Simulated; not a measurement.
# Al2O3: Se on a O site

Aim: put Se on a O site into a supercell of Al2O3, relax it, and see where its spin, its levels and any extra charge sit.

Computed with an electronic-structure code (DFT PBE, scalar-relativistic, plane waves, PAW, unless a step's input says otherwise).

## (1) The structure to begin with

It takes space group R-3c (No. 167, trigonal). The conventional cell has a = 4.761 Å, b = 4.761 Å, c = 12.996 Å, α = 90.00°, β = 90.00°, γ = 120.00°. Al (site symmetry 3) has 6 O at 1.85 to 1.97 Å as nearest neighbours. O (site symmetry 2) is surrounded by 4 Al at 1.85 to 1.97 Å.

Structure file:

```
Al O
1.0
    -4.76050   -2.74848    4.33187
     4.76050   -2.74848    4.33187
     0.00000    5.49695    4.33187
Al O
16 24
Direct
  0.35216 0.35216 0.35216
  0.85216 0.85216 0.35216
  0.85216 0.35216 0.85216
  0.35216 0.85216 0.85216
  0.14784 0.14784 0.14784
  0.64784 0.64784 0.14784
  0.64784 0.14784 0.64784
  0.14784 0.64784 0.64784
  0.64784 0.14784 0.14784
  0.14784 0.64784 0.14784
  0.14784 0.14784 0.64784
  0.64784 0.64784 0.64784
  0.85216 0.35216 0.35216
  0.35216 0.85216 0.35216
  0.35216 0.35216 0.85216
  0.85216 0.85216 0.85216
  0.09666 0.40334 0.25000
  0.59666 0.90334 0.25000
  0.59666 0.40334 0.75000
  0.09666 0.90334 0.75000
  0.25000 0.09666 0.40334
  0.75000 0.59666 0.40334
  0.75000 0.09666 0.90334
  0.25000 0.59666 0.90334
  0.40334 0.25000 0.09666
  0.90334 0.75000 0.09666
  0.90334 0.25000 0.59666
  0.40334 0.75000 0.59666
  0.90334 0.09666 0.25000
  0.40334 0.59666 0.25000
  0.40334 0.09666 0.75000
  0.90334 0.59666 0.75000
  0.75000 0.40334 0.09666
  0.25000 0.90334 0.09666
  0.25000 0.40334 0.59666
  0.75000 0.90334 0.59666
  0.59666 0.25000 0.40334
  0.09666 0.75000 0.40334
  0.09666 0.25000 0.90334
  0.59666 0.75000 0.90334
```

The runs take a perfect supercell of 40 atoms; the defect goes to fractional position (0.097, 0.403, 0.250).

## (2) The perfect supercell

Contents of input.yaml:

```yaml
crystal:
  lattice:
    - [-4.7605, -2.748476, 4.331867]
    - [4.7605, -2.748476, 4.331867]
    - [0.0, 5.496952, 4.331867]
  atoms:
    - { symbol: Al, position: [0.35216, 0.35216, 0.35216] }
    - { symbol: Al, position: [0.85216, 0.85216, 0.35216] }
    - { symbol: Al, position: [0.85216, 0.35216, 0.85216] }
    - { symbol: Al, position: [0.35216, 0.85216, 0.85216] }
    - { symbol: Al, position: [0.14784, 0.14784, 0.14784] }
    - { symbol: Al, position: [0.64784, 0.64784, 0.14784] }
    - { symbol: Al, position: [0.64784, 0.14784, 0.64784] }
    - { symbol: Al, position: [0.14784, 0.64784, 0.64784] }
    - { symbol: Al, position: [0.64784, 0.14784, 0.14784] }
    - { symbol: Al, position: [0.14784, 0.64784, 0.14784] }
    - { symbol: Al, position: [0.14784, 0.14784, 0.64784] }
    - { symbol: Al, position: [0.64784, 0.64784, 0.64784] }
    - { symbol: Al, position: [0.85216, 0.35216, 0.35216] }
    - { symbol: Al, position: [0.35216, 0.85216, 0.35216] }
    - { symbol: Al, position: [0.35216, 0.35216, 0.85216] }
    - { symbol: Al, position: [0.85216, 0.85216, 0.85216] }
    - { symbol: O, position: [0.09666, 0.40334, 0.25] }
    - { symbol: O, position: [0.59666, 0.90334, 0.25] }
    - { symbol: O, position: [0.59666, 0.40334, 0.75] }
    - { symbol: O, position: [0.09666, 0.90334, 0.75] }
    - { symbol: O, position: [0.25, 0.09666, 0.40334] }
    - { symbol: O, position: [0.75, 0.59666, 0.40334] }
    - { symbol: O, position: [0.75, 0.09666, 0.90334] }
    - { symbol: O, position: [0.25, 0.59666, 0.90334] }
    - { symbol: O, position: [0.40334, 0.25, 0.09666] }
    - { symbol: O, position: [0.90334, 0.75, 0.09666] }
    - { symbol: O, position: [0.90334, 0.25, 0.59666] }
    - { symbol: O, position: [0.40334, 0.75, 0.59666] }
    - { symbol: O, position: [0.90334, 0.09666, 0.25] }
    - { symbol: O, position: [0.40334, 0.59666, 0.25] }
    - { symbol: O, position: [0.40334, 0.09666, 0.75] }
    - { symbol: O, position: [0.90334, 0.59666, 0.75] }
    - { symbol: O, position: [0.75, 0.40334, 0.09666] }
    - { symbol: O, position: [0.25, 0.90334, 0.09666] }
    - { symbol: O, position: [0.25, 0.40334, 0.59666] }
    - { symbol: O, position: [0.75, 0.90334, 0.59666] }
    - { symbol: O, position: [0.59666, 0.25, 0.40334] }
    - { symbol: O, position: [0.09666, 0.75, 0.40334] }
    - { symbol: O, position: [0.09666, 0.25, 0.90334] }
    - { symbol: O, position: [0.59666, 0.75, 0.90334] }
basis:
  ecutwfc: 420
  fft_grid_basis: typed
kpoints:
  mp_grid: { grid: [3, 3, 3] }
hamiltonian:
  xc: pbe
  pseudopotentials: { kind: paw }
scf:
  occupations: { method: gaussian, width: 0.05 }
output:
  forces: true
  stress: false
  eigenvalues: true
  bader: false
  write_density: true
  volumetric_format: npy
```

Command:

```
$ dft run input.yaml --threads 4 --pin off --max-ram 10240MiB --backend cpu --events-out ev --progress --plain --runs-dir out
```

The program printed (excerpt; [...] marks lines left out):

```text
Warning: RAYON_NUM_THREADS=4 ignored (pool sized by the plan → 4); use --threads N
[...]
Pseudopotentials: kind: paw
Pseudopotential: Al, paw, valence charge 3, recommended cutoff 420 eV (normal), Al.paw
Pseudopotential: O, paw, valence charge 6, recommended cutoff 420 eV (normal), O.paw
Functional definition: PBE
[...]
Crystal: 40 atoms, lattice volume = 340.072 Å³
Basis set: ecut = 420 eV, 6681 PW (Γ), exchange–correlation on 96×96×96 points (8 copies of the dense FFT grid, shifted against one another)
Bands: 136, of which v1, the nominal top of the filled ones, is band 96 counted from 1 (95 counted from 0)
Symmetry: 48 space group operations
Space group: R-3c (ITA 167), of the structure as read, at distance tolerance 7.0e-5 Å
[...]
SCF iter   6: F=-22278.201977 eV  HF=-22278.201977 eV  |F-HF|=5.48e-9  |Δ(HF+E_count)|=   9.97e-8  Δρ=1.99e-6  dr2=7.93e-9  ethr=5.21e-11  ⟨swp⟩=11.0  Hψ=2896  notcnv=0
[...]
SCF converged after 6 iterations
Free energy (F): -22278.201977 eV
[...]
E sigma→0 (E₀):  -22278.201977 eV
Fermi energy:    10.859325 eV
[...]
--- Forces (eV/Å), atoms counted from 1 ---
  atom   1  Al    -0.00000000     0.00000000    -0.02897939
  atom   2  Al    -0.00000000    -0.00000000    -0.02897939
  atom   3  Al    -0.00000000    -0.00000000    -0.02897939
  atom   4  Al    -0.00000000     0.00000000    -0.02897939
  atom   5  Al    -0.00000000    -0.00000000     0.02897939
  atom   6  Al    -0.00000000    -0.00000000     0.02897939
  atom   7  Al    -0.00000000    -0.00000000     0.02897939
  atom   8  Al    -0.00000000    -0.00000000     0.02897939
[...]
--- Band table (eV; the first three rows and the last of 6) ---
[...]
```

It took 1.8 s on 4 threads of AMD EPYC 9R45 (Zen 5), shared host; peak memory 1.4 GiB.

[end of part 1 of 3]
